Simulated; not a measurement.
# CdS2O2: what a guessed cell relaxes into, part 2 of 4

Aim: relax a trial structure of CdS2O2 and see where it ends, then test the end with a random kick.

DFT PBE, scalar-relativistic, plane waves, PAW. The steps go on from the part before.

**4. Coarse relaxation**

The input, input.yaml:

```yaml
crystal:
  lattice:
    - [0.0, 2.94523936, 5.44784938]
    - [2.93782776, 0.0, 5.44784938]
    - [2.93782776, 2.94523936, 0.0]
  atoms:
    - { symbol: Cd, position: [0.0, 0.0, 0.0] }
    - { symbol: S, position: [0.61054426, 0.61054426, 0.38945574] }
    - { symbol: S, position: [0.38945574, 0.38945574, 0.61054426] }
    - { symbol: O, position: [0.25, 0.25, 0.25], spin: 1.0 }
    - { symbol: O, position: [0.75, 0.75, 0.75], spin: 1.0 }
basis:
  ecutwfc: 420
kpoints:
  mp_grid: { grid: [4, 4, 4] }
hamiltonian:
  xc: pbe
scf:
  occupations: { method: gaussian, width: 0.1 }
  lower_state_search: "off"
output:
  forces: true
  stress: true
  eigenvalues: true
  populations: true
magnetization:
  spin_polarized: true
relax:
  adjacent_minimum: "off"
  f_tol: 0.04
  max_steps: 70
  cell: { stress_tol: 0.4 }
```

Command:

```
$ dft run input.yaml --threads 1 --pin off --max-ram 2560MiB --backend cpu --events-out ev --progress --plain --runs-dir out
```

Log:

```text
Warning: RAYON_NUM_THREADS=1 ignored (pool sized by the plan → 1); use --threads N
Engine: dft, x86_64-unknown-linux-gnu
Pseudopotentials: kind: paw
Pseudopotential: Cd, paw, valence charge 20, recommended cutoff 420 eV (normal), Cd.paw
Pseudopotential: S, paw, valence charge 6, recommended cutoff 420 eV (normal), S.paw
Pseudopotential: O, paw, valence charge 6, recommended cutoff 420 eV (normal), O.paw
Functional definition: PBE
  parameter kappa = 0.804
  parameter beta = 0.06672455060314922
  exchange = pbe_x(kappa = kappa, mu = beta*pi^2/3)
  correlation = pbe_c(beta = beta)
Crystal: 5 atoms, lattice volume = 94.276 Å³
Basis set: ecut = 420 eV, 1815 PW (Γ), exchange–correlation on 90×90×60 points (8 copies of the dense FFT grid, shifted against one another)
Bands: 28, of which v1, the nominal top of the filled ones, is band 22 counted from 1 (21 counted from 0)
Symmetry: 8 space group operations
Space group: Fmmm (ITA 69), of the structure as read, at distance tolerance 4.6e-5 Å
Magnetic group: BNS 69.521 (UNI 619), of the structure as read, at distance tolerance 4.6e-5 Å
k-points: 18 of 64
Non-local potential: Cd, projectors of the file, l = 0: 3, l = 1: 2, l = 2: 2, l = 3: 1
Non-local potential: S, projectors of the file, l = 0: 2, l = 1: 2, l = 2: 2
Non-local potential: O, projectors of the file, l = 0: 2, l = 1: 2, l = 2: 1
PAW form: soft (Blöchl's): semilocal exchange-correlation on the pseudo side does not see the compensation charge
PAW one-centre angular grid: Cd, 590 points (default); XC on 64 Gauss nodes
PAW one-centre angular grid: S, 110 points (default); XC on 64 Gauss nodes
PAW one-centre angular grid: O, 110 points (default); XC on 64 Gauss nodes
Starting moments: Σ|m| = 2 μB on 2 of 5 sites
Initial wavefunctions: pseudopotential atomic-orbital guess
Functional: x = pbe(κ = 0.804, μ = 0.2195149727645171), c = pbe(β = 0.06672455060314922)
SCF iter   1: F=—  HF=-11191.007094 eV  |F-HF|=—  |Δ(HF+E_count)|=         —  Δρ=1.01e-1 (↑6.59e-2 ↓1.01e-1)  dr2=4.77e1  dr2_m=4.33e-1  M=3.114 μB ∫|m|=3.150 μB  β_m=1.00  ethr=3.10e-3  ⟨swp⟩=6.6  Hψ=4353  notcnv=0
preconditioner: auto → Kerker (q_TF=auto, 2.403 Å⁻¹)  [metal: Δε(μ)=0.008 eV  Ē_g=10.594 eV  σ=0.100 eV  W_gap=0.05  n_scr=24 (ndim 8)  ℏωp=22.9 eV  f_vac=0.000  D(μ)=5.97/eV (n_scr^D=60)]
spin=Collinear: Kerker preconditioning applied to the charge; magnetization (m = ρ↑ − ρ↓) channel mixes plain (no charge-response kernel on spin).
SCF iter   2: F=—  HF=-11185.381164 eV  |F-HF|=—  |Δ(HF+E_count)|=    5.63e0  Δρ=3.39e-2 (↑3.07e-2 ↓3.39e-2)  dr2=7.42e0  dr2_m=1.26e-1  M=2.105 μB ∫|m|=2.358 μB  β_m=0.30  ethr=3.10e-3  ⟨swp⟩=3.0  Hψ=2671  notcnv=0  defer=29
SCF iter   3: F=—  HF=-11184.243197 eV  |F-HF|=—  |Δ(HF+E_count)|=    1.14e0  Δρ=1.92e-2 (↑1.92e-2 ↓1.82e-2)  dr2=3.63e0  dr2_m=4.36e-2  M=2.175 μB ∫|m|=2.421 μB  β_m=0.30  ethr=3.10e-3  ⟨swp⟩=2.7  Hψ=2003  notcnv=0  defer=23
SCF iter   4: F=—  HF=-11183.508538 eV  |F-HF|=—  |Δ(HF+E_count)|=   7.35e-1  Δρ=1.45e-2 (↑1.16e-2 ↓1.45e-2)  dr2=2.99e-1  dr2_m=6.13e-2  M=2.012 μB ∫|m|=2.303 μB  β_m=0.30  ethr=3.10e-3  ⟨swp⟩=2.9  Hψ=1794  notcnv=0  defer=23
SCF iter   5: F=—  HF=-11183.488446 eV  |F-HF|=—  |Δ(HF+E_count)|=   2.01e-2  Δρ=9.46e-3 (↑9.46e-3 ↓5.91e-3)  dr2=2.26e-1  dr2_m=3.89e-2  M=1.962 μB ∫|m|=2.285 μB  β_m=0.30  ethr=6.79e-4  ⟨swp⟩=2.0  Hψ=2206  notcnv=0  defer=26
SCF iter   6: F=—  HF=-11183.465524 eV  |F-HF|=—  |Δ(HF+E_count)|=   2.29e-2  Δρ=9.38e-3 (↑7.69e-3 ↓9.38e-3)  dr2=1.83e-2  dr2_m=5.90e-2  M=1.821 μB ∫|m|=2.108 μB  β_m=0.30  ethr=5.13e-4  ⟨swp⟩=2.1  Hψ=1641  notcnv=0  defer=26
SCF iter   7: F=—  HF=-11183.483333 eV  |F-HF|=—  |Δ(HF+E_count)|=   1.78e-2  Δρ=7.51e-3 (↑7.51e-3 ↓7.44e-3)  dr2=5.15e-3  dr2_m=4.67e-2  M=1.752 μB ∫|m|=2.039 μB  β_m=0.30  ethr=4.17e-5  ⟨swp⟩=2.0  Hψ=1529  notcnv=0  defer=26
SCF iter   8: F=—  HF=-11183.496430 eV  |F-HF|=—  |Δ(HF+E_count)|=   1.31e-2  Δρ=6.78e-3 (↑6.34e-3 ↓6.78e-3)  dr2=2.42e-3  dr2_m=3.69e-2  M=1.683 μB ∫|m|=1.976 μB  β_m=0.30  ethr=1.17e-5  ⟨swp⟩=2.0  Hψ=1733  notcnv=0  defer=26
SCF iter   9: F=—  HF=-11183.504840 eV  |F-HF|=—  |Δ(HF+E_count)|=   8.41e-3  Δρ=5.73e-3 (↑5.73e-3 ↓5.08e-3)  dr2=8.14e-4  dr2_m=2.51e-2  M=1.653 μB ∫|m|=1.941 μB  β_m=0.30  ethr=5.49e-6  ⟨swp⟩=2.0  Hψ=1669  notcnv=0  defer=26
SCF iter  10: F=—  HF=-11183.510837 eV  |F-HF|=—  |Δ(HF+E_count)|=   6.00e-3  Δρ=5.62e-3 (↑4.84e-3 ↓5.62e-3)  dr2=1.56e-3  dr2_m=2.36e-2  M=1.592 μB ∫|m|=1.876 μB  β_m=0.30  ethr=1.85e-6  ⟨swp⟩=2.0  Hψ=1472  notcnv=0  defer=26
SCF iter  11: F=—  HF=-11183.515721 eV  |F-HF|=—  |Δ(HF+E_count)|=   4.88e-3  Δρ=5.02e-3 (↑4.37e-3 ↓5.02e-3)  dr2=1.22e-3  dr2_m=1.90e-2  M=1.548 μB ∫|m|=1.831 μB  β_m=0.30  ethr=1.85e-6  ⟨swp⟩=2.1  Hψ=1475  notcnv=0  defer=26
Mixer restart at iter 11: flushing history
spin-set hold released at iteration 11 (site moments contracting): the magnetisation degrees of freedom join the quasi-Newton model from the next iteration; the mixer history was flushed
SCF iter  12: F=—  HF=-11183.519651 eV  |F-HF|=—  |Δ(HF+E_count)|=   3.93e-3  Δρ=4.62e-3 (↑4.02e-3 ↓4.62e-3)  dr2=1.65e-3  dr2_m=1.60e-2  M=1.507 μB ∫|m|=1.789 μB  β_m=0.20  ethr=1.85e-6  ⟨swp⟩=1.5  Hψ=1370  notcnv=0  defer=26
SCF iter  13: F=—  HF=-11183.529403 eV  |F-HF|=—  |Δ(HF+E_count)|=   9.75e-3  Δρ=2.97e-3 (↑2.97e-3 ↓2.72e-3)  dr2=7.50e-4  dr2_m=6.80e-3  M=1.390 μB ∫|m|=1.671 μB  β_m=0.55  ethr=1.85e-6  ⟨swp⟩=2.0  Hψ=1647  notcnv=0  defer=26
SCF iter  14: F=—  HF=-11183.538461 eV  |F-HF|=—  |Δ(HF+E_count)|=   9.06e-3  Δρ=2.20e-3 (↑1.06e-3 ↓2.20e-3)  dr2=6.18e-3  dr2_m=1.80e-3  M=1.106 μB ∫|m|=1.420 μB  β_m=0.53  ethr=1.71e-6  ⟨swp⟩=2.6  Hψ=1741  notcnv=0  defer=26
SCF iter  15: F=—  HF=-11183.539335 eV  |F-HF|=—  |Δ(HF+E_count)|=   8.73e-4  Δρ=9.06e-4 (↑9.06e-4 ↓8.44e-4)  dr2=7.82e-4  dr2_m=6.17e-4  M=1.004 μB ∫|m|=1.328 μB  β_m=0.76  ethr=1.71e-6  ⟨swp⟩=2.0  Hψ=1826  notcnv=0  defer=27
SCF iter  16: F=—  HF=-11183.540612 eV  |F-HF|=—  |Δ(HF+E_count)|=   1.28e-3  Δρ=1.13e-3 (↑6.77e-4 ↓1.13e-3)  dr2=5.64e-4  dr2_m=6.82e-4  M=0.842 μB ∫|m|=1.191 μB  β_m=0.88  ethr=1.71e-6  ⟨swp⟩=2.0  Hψ=1653  notcnv=0  defer=27
SCF iter  17: F=—  HF=-11183.542805 eV  |F-HF|=—  |Δ(HF+E_count)|=   2.19e-3  Δρ=8.44e-4 (↑8.44e-4 ↓4.92e-4)  dr2=3.01e-4  dr2_m=3.67e-4  M=0.652 μB ∫|m|=1.025 μB  β_m=0.21  ethr=1.28e-6  ⟨swp⟩=2.1  Hψ=1666  notcnv=0  defer=27
SCF iter  18: F=—  HF=-11183.543726 eV  |F-HF|=—  |Δ(HF+E_count)|=   9.21e-4  Δρ=6.84e-4 (↑6.84e-4 ↓3.42e-4)  dr2=3.53e-4  dr2_m=1.31e-4  M=0.577 μB ∫|m|=0.953 μB  β_m=0.89  ethr=6.84e-7  ⟨swp⟩=2.0  Hψ=1729  notcnv=0  defer=28
SCF iter  19: F=—  HF=-11183.543471 eV  |F-HF|=—  |Δ(HF+E_count)|=   2.55e-4  Δρ=4.95e-4 (↑4.95e-4 ↓4.55e-4)  dr2=4.13e-5  dr2_m=1.86e-4  M=0.604 μB ∫|m|=0.974 μB  β_m=0.95  ethr=6.84e-7  ⟨swp⟩=2.0  Hψ=1520  notcnv=0  defer=28
SCF iter  20: F=—  HF=-11183.543906 eV  |F-HF|=—  |Δ(HF+E_count)|=   4.34e-4  Δρ=3.10e-4 (↑3.10e-4 ↓2.20e-4)  dr2=2.87e-5  dr2_m=5.85e-5  M=0.549 μB ∫|m|=0.915 μB  β_m=0.97  ethr=9.39e-8  ⟨swp⟩=2.4  Hψ=1709  notcnv=0  defer=30
SCF iter  21: F=—  HF=-11183.544082 eV  |F-HF|=—  |Δ(HF+E_count)|=   1.77e-4  Δρ=1.53e-4 (↑1.53e-4 ↓1.14e-4)  dr2=7.88e-5  dr2_m=6.37e-6  M=0.505 μB ∫|m|=0.861 μB  β_m=0.99  ethr=6.53e-8  ⟨swp⟩=2.9  Hψ=1760  notcnv=0  defer=28
SCF iter  22: F=—  HF=-11183.544031 eV  |F-HF|=—  |Δ(HF+E_count)|=   5.13e-5  Δρ=2.66e-4 (↑1.75e-4 ↓2.66e-4)  dr2=3.62e-5  dr2_m=3.96e-5  M=0.525 μB ∫|m|=0.880 μB  β_m=0.92  ethr=6.53e-8  ⟨swp⟩=2.1  Hψ=1668  notcnv=0  defer=30
SCF iter  23: F=—  HF=-11183.544091 eV  |F-HF|=—  |Δ(HF+E_count)|=   6.02e-5  Δρ=5.77e-5 (↑4.22e-5 ↓5.77e-5)  dr2=2.24e-6  dr2_m=1.77e-6  M=0.493 μB ∫|m|=0.840 μB  β_m=0.96  ethr=6.53e-8  ⟨swp⟩=2.2  Hψ=1652  notcnv=0  defer=30
SCF iter  24: F=—  HF=-11183.544093 eV  |F-HF|=—  |Δ(HF+E_count)|=   1.79e-6  Δρ=4.14e-5 (↑2.17e-5 ↓4.14e-5)  dr2=1.81e-6  dr2_m=6.40e-7  M=0.496 μB ∫|m|=0.842 μB  β_m=0.98  ethr=5.08e-9  ⟨swp⟩=2.0  Hψ=1632  notcnv=0  defer=30
SCF iter  25: F=—  HF=-11183.544093 eV  |F-HF|=—  |Δ(HF+E_count)|=   6.83e-7  Δρ=1.54e-5 (↑9.58e-6 ↓1.54e-5)  dr2=1.28e-7  dr2_m=1.11e-7  M=0.496 μB ∫|m|=0.843 μB  β_m=0.99  ethr=4.11e-9  ⟨swp⟩=2.0  Hψ=1616  notcnv=0  defer=30
SCF iter  26: F=—  HF=-11183.544094 eV  |F-HF|=—  |Δ(HF+E_count)|=   2.70e-7  Δρ=1.00e-5 (↑8.84e-6 ↓1.00e-5)  dr2=2.83e-7  dr2_m=2.63e-8  M=0.497 μB ∫|m|=0.844 μB  β_m=0.99  ethr=2.27e-10  ⟨swp⟩=8.3  Hψ=4111  notcnv=0
iter 27 did not close the SCF: its close was put off for a magnetic moment that had not settled (scf_convergence_deferred on its scf_iter line)
SCF iter  27: F=-11183.544094 eV  HF=-11183.544094 eV  |F-HF|=1.01e-8  |Δ(HF+E_count)|=   5.83e-8  Δρ=4.16e-6 (↑1.61e-6 ↓4.16e-6)  dr2=1.72e-8  dr2_m=5.41e-9  M=0.497 μB ∫|m|=0.843 μB  β_m=1.00  ethr=2.27e-10  ⟨swp⟩=2.0  Hψ=3568  notcnv=0
iter 28 did not close the SCF: its close was put off for a magnetic moment that had not settled (scf_convergence_deferred on its scf_iter line)
SCF iter  28: F=-11183.544094 eV  HF=-11183.544094 eV  |F-HF|=1.06e-9  |Δ(HF+E_count)|=   1.53e-8  Δρ=1.30e-6 (↑7.06e-7 ↓1.30e-6)  dr2=1.70e-9  dr2_m=7.49e-10  M=0.497 μB ∫|m|=0.843 μB  β_m=0.96  ethr=3.92e-11  ⟨swp⟩=1.5  Hψ=2828  notcnv=0
SCF iter  29: F=-11183.544094 eV  HF=-11183.544094 eV  |F-HF|=1.46e-11  |Δ(HF+E_count)|=  9.06e-10  Δρ=1.65e-7 (↑9.91e-8 ↓1.65e-7)  dr2=5.98e-11  dr2_m=6.64e-12  M=0.497 μB ∫|m|=0.843 μB  ethr=3.86e-12  ⟨swp⟩=1.0  Hψ=2794  notcnv=0
SCF 1 converged in 29 iterations: F = -11183.544094 eV  dr2 = 5.98e-11
relax step   1: F+E_penalty+E_count = -11183.54409382 eV  Δ(F+E_penalty+E_count) = +0.000e0 eV  max|allowed force component| = 3.136e-1 eV/Å  Δτ_max = 0.0000 Å  P = -13.013 GPa  Ω = 94.276 Å³  (29 SCF iters, dr2 threshold 1.00e-7 eV, accepted)
[... from here on, the SCF cycles and remarks between the steps are left out ...]
relax step   2: F+E_penalty+E_count = -11184.35133193 eV  Δ(F+E_penalty+E_count) = -8.072e-1 eV  max|allowed force component| = 5.832e-2 eV/Å  Δτ_max = 0.0183 Å  P = -11.513 GPa  Ω = 85.589 Å³  energy of the carried Pulay correction = +1.543e-2 eV  (13 SCF iters, dr2 threshold 5.00e-7 eV, accepted)
relax step   3: F+E_penalty+E_count = -11184.95199242 eV  Δ(F+E_penalty+E_count) = -6.007e-1 eV  max|allowed force component| = 1.981e-1 eV/Å  Δτ_max = 0.0171 Å  P = -8.660 GPa  Ω = 78.887 Å³  energy of the carried Pulay correction = +2.840e-2 eV  (11 SCF iters, dr2 threshold 5.00e-7 eV, accepted)
relax step   4: F+E_penalty+E_count = -11185.37089929 eV  Δ(F+E_penalty+E_count) = -4.189e-1 eV  max|allowed force component| = 1.567e-1 eV/Å  Δτ_max = 0.0172 Å  P = -3.890 GPa  Ω = 73.428 Å³  energy of the carried Pulay correction = +3.973e-2 eV  (11 SCF iters, dr2 threshold 5.00e-7 eV, accepted)
relax step   5: F+E_penalty+E_count = -11185.62381733 eV  Δ(F+E_penalty+E_count) = -2.529e-1 eV  max|allowed force component| = 5.976e-2 eV/Å  Δτ_max = 0.0261 Å  P = +0.074 GPa  Ω = 70.236 Å³  energy of the carried Pulay correction = +4.670e-2 eV  (10 SCF iters, dr2 threshold 5.00e-7 eV, accepted)
relax step   6: F+E_penalty+E_count = -11185.81661304 eV  Δ(F+E_penalty+E_count) = -1.928e-1 eV  max|allowed force component| = 4.374e-1 eV/Å  Δτ_max = 0.0332 Å  P = +1.307 GPa  Ω = 70.060 Å³  energy of the carried Pulay correction = +4.709e-2 eV  (11 SCF iters, dr2 threshold 5.00e-7 eV, accepted)
relax step   7: F+E_penalty+E_count = -11185.71410414 eV  Δ(F+E_penalty+E_count) = +1.025e-1 eV  max|allowed force component| = 3.911e0 eV/Å  Δτ_max = 0.0331 Å  P = +6.916 GPa  Ω = 70.067 Å³  energy of the carried Pulay correction = +4.708e-2 eV  (8 SCF iters, dr2 threshold 5.00e-7 eV, rejected (line search))
relax step   8: F+E_penalty+E_count = -11185.87845368 eV  Δ(F+E_penalty+E_count) = -6.184e-2 eV  max|allowed force component| = 6.269e-1 eV/Å  Δτ_max = 0.0165 Å  P = -0.281 GPa  Ω = 71.702 Å³  energy of the carried Pulay correction = +4.346e-2 eV  (9 SCF iters, accepted)
relax step   9: F+E_penalty+E_count = -11185.90204913 eV  Δ(F+E_penalty+E_count) = -2.360e-2 eV  max|allowed force component| = 1.242e-1 eV/Å  Δτ_max = 0.0063 Å  P = +0.089 GPa  Ω = 72.363 Å³  energy of the carried Pulay correction = +4.202e-2 eV  (11 SCF iters, dr2 threshold 5.00e-7 eV, accepted)
relax step  10: F+E_penalty+E_count = -11185.90294111 eV  Δ(F+E_penalty+E_count) = -8.920e-4 eV  max|allowed force component| = 1.327e-2 eV/Å  Δτ_max = 0.0076 Å  P = +0.033 GPa  Ω = 72.365 Å³  energy of the carried Pulay correction = +4.202e-2 eV  (8 SCF iters, dr2 threshold 5.00e-7 eV, accepted)
relax step  11: F+E_penalty+E_count = -11185.90015364 eV  Δ(F+E_penalty+E_count) = +2.787e-3 eV  max|allowed force component| = 1.419e-2 eV/Å  Δτ_max = 0.0000 Å  P = -0.035 GPa  Ω = 72.365 Å³  stress off target by 2.74e-1 GPa  SCF on the basis re-selected at this cell (its energy is not comparable with the rows above)  (6 SCF iters)
basis re-selected at this cell: Δ(F+E_penalty+E_count) = +2.787e-3 eV, ΔP = -0.068 GPa vs the last step (what re-selecting the basis moved, of the pressure what is left beyond the Pulay correction that the steps carried, after the strain that the cell walked since its last selection, with what the two solves' SCF thresholds leave and, on support functions, any second-order correction that the steps lacked; it is no measure of the basis error at this ecutwfc). The dense FFT grid was sized anew with the basis: this SCF ran on 36×36×30 points, the steps before it on 45×45×30, so part of this shift can come from that change (see relax.cell in the input reference). This SCF's stress stands 2.74e-1 GPa from its target on what of the cell is left free (relax.cell.stress_tol is 4.00e-1 GPa) and its largest allowed force component is 1.42e-2 eV/Å (relax.f_tol is 4.00e-2 eV/Å): within both
SCF converged after 6 iterations
Magnetization: 0.0000 μB (22.0000 up, 22.0000 down)
Absolute magnetization: 0.0000 μB (∫|ρ↑−ρ↓|, with the PAW one-centre terms)
Spin contamination: 0.0000 ħ² per cell (⟨S²⟩ above its minimum at these occupations)
Per-site moments (μB) at R_I (Å): [(4.779119643078676e-7, 1.1997227331141338), (3.9054093935312927e-7, 0.772226875243235), (3.905409394389011e-7, 0.772226875243235), (-1.4540833153555128e-6, 0.9816465968433238), (-1.4540833154662208e-6, 0.9816465968433236)]
Free energy (F): -11185.900154 eV
Harris-Foulkes:  -11185.900154 eV  (|F-HF|=1.56e-9)
Internal energy: -11185.897492 eV  (E = F + TS)
E sigma→0 (E₀):  -11185.898823 eV
Entropy (-TS):   -0.002662 eV (-0.532 meV/atom)
Fermi energy:    9.168185 eV
--- Per-component energies (eV) ---
  E_band       = -445.389695
  E_kinetic    = 1056.592355
  E_local      = -4183.608002  (includes V_loc(G=0)·N_el)
  E_nonlocal   = 191.330751
  E_hartree    = 1845.270832
  E_xc         = -513.587817
  E_vxc        = -578.284468  (∫ρ·V_xc dr)
  E_paw        = -5599.215362  (= ΣΔE_a)
  E_vpaw       = -621.966057  (= ΣTr[D̂ρ^β])
  E_aug_tail   = 0.004539  (compensation charges beyond the density's cutoff)
  E_ewald      = -3982.684788
  E_smearing   = -0.002662  (= −TS)
  E_closure    = 0.000000  (closes the sum)
  Σ components = -11185.900154   (vs F -11185.900154, Δ=0.00e0)
--- Forces (eV/Å), atoms counted from 1 ---
  atom   1  Cd     0.00000000     0.00000000    -0.00000000
  atom   2  S     -0.00000000    -0.00000000    -0.01418807
  atom   3  S      0.00000000     0.00000000     0.01418807
  atom   4  O     -0.00000000    -0.00000000     0.00000000
  atom   5  O      0.00000000     0.00000000    -0.00000000
  max |Σ_I F_I| component: 3.47e-18 eV/Å
--- Stress (GPa, compression-positive) ---
        0.085712       0.000000       0.000000
        0.000000       0.084065       0.000000
        0.000000       0.000000      -0.274468
  P = ⅓ Tr σ = -0.0349 GPa (-0.349 kbar)
--- Band table (eV; the first three rows and the last of 36) ---
  k-point 0 ↑: bands = ["-93.2690", "-54.3455", "-54.3455", "-54.3435", "-9.3306", "-7.2117", "-6.0385", "-1.5791", "0.6797", "0.7061", "0.7061", "0.7301", "0.8112", "4.2869", "4.2870", "4.5075", "4.5285", "4.5285", "6.8155", "6.9973", "8.0952", "8.0952", "8.7165", "12.2511", "12.2511", "12.3869", "16.9564", "17.0783"]
[... 3 lines left out ...]
--- Relaxed structure (10 steps of the walk, 9 accepted, 1 SCFs on fresh bases) ---
  F+E_penalty+E_count = -11185.90015364 eV   max|allowed force component| = 1.419e-2 eV/Å   (the final SCF, on the basis selected at the relaxed cell)
  cell:  # Å, volume = 72.3651 Å³
    - [7.444784892183576e-17, 3.0370904856651317, 3.9227798603017123]
    - [3.0370179419588306, -6.502031949107195e-33, 3.9227798603017123]
    - [3.0370179419588306, 3.0370904856651317, 4.014702719898897e-17]
  atoms:
    - { symbol: Cd, position: [-1.2736941533995223e-19, -1.2736941533995276e-19, 1.2736941533995247e-19] }
    - { symbol: S, position: [0.6193073036706696, 0.6193073036706696, 0.38069269632933034] }
    - { symbol: S, position: [0.3806926963293305, 0.3806926963293305, 0.6193073036706693] }
    - { symbol: O, position: [0.25, 0.25, 0.25] }
    - { symbol: O, position: [0.7499999999999998, 0.75, 0.7500000000000001] }
--- Löwdin populations: 5 sites ---
  site symbol       q [e]    m [muB]
     0     Cd     18.7862     0.0000
     1      S      5.5800     0.0000
     2      S      5.5800     0.0000
     3      O      6.7757    -0.0000
     4      O      6.7757    -0.0000
  spilling = 0.011417 (of n_electrons = 44.000000)
```

Wall time 3 min (1 thread of Intel Xeon at 2.50GHz (Skylake/Cascade Lake), shared host); peak memory 0.46 GiB.

The steps of the relaxation:

| step | energy from step 1 (eV/cell) | largest force component (eV/Å) | pressure (GPa) | volume (Å³) |
| --- | --- | --- | --- | --- |
| 1 | 0.0000 | 0.3136 | -13.01 | 94.28 |
| 2 | -0.8072 | 0.0583 | -11.51 | 85.59 |
| 3 | -1.4079 | 0.1981 | -8.66 | 78.89 |
| 4 | -1.8268 | 0.1567 | -3.89 | 73.43 |
| 5 | -2.0797 | 0.0598 | 0.07 | 70.24 |
| 6 | -2.2725 | 0.4374 | 1.31 | 70.06 |
| 7 | -2.1700 | 3.9110 | 6.92 | 70.07 |
| 8 | -2.3344 | 0.6269 | -0.28 | 71.70 |
| 9 | -2.3580 | 0.1242 | 0.09 | 72.36 |
| 10 | -2.3588 | 0.0133 | 0.03 | 72.37 |
| 11 | -2.3561 | 0.0142 | -0.03 | 72.37 |

Step 1 is the start. Step 11 repeats the geometry before it on a plane-wave basis chosen anew for that cell, so its energy need not be comparable with the rows above. Step 7 was tried and not accepted.

Lengths and angles in the start's conventional setting:

|  | before | after | change |
| --- | --- | --- | --- |
| a (Å) | 5.876 | 6.074 | +3.4 % |
| b (Å) | 5.890 | 6.074 | +3.1 % |
| c (Å) | 10.896 | 7.846 | -28.0 % |
| volume (Å³/atom) | 18.86 | 14.47 | -23.2 % |
| shortest distance (Å) | 2.409 | 1.872 | -22.3 % |
| space group (0.01 Å) | Fmmm | I4/mmm | changed |

By site:

```
atom  Löwdin electrons
 Cd1             18.79
  S2              5.58
  S3              5.58
  O4              6.78
  O5              6.78
```

The Löwdin counts miss 0.50 of the 44 electrons, which the atomic orbitals do not span, so they are no charges.

(Part 2 of 4 ends here.)
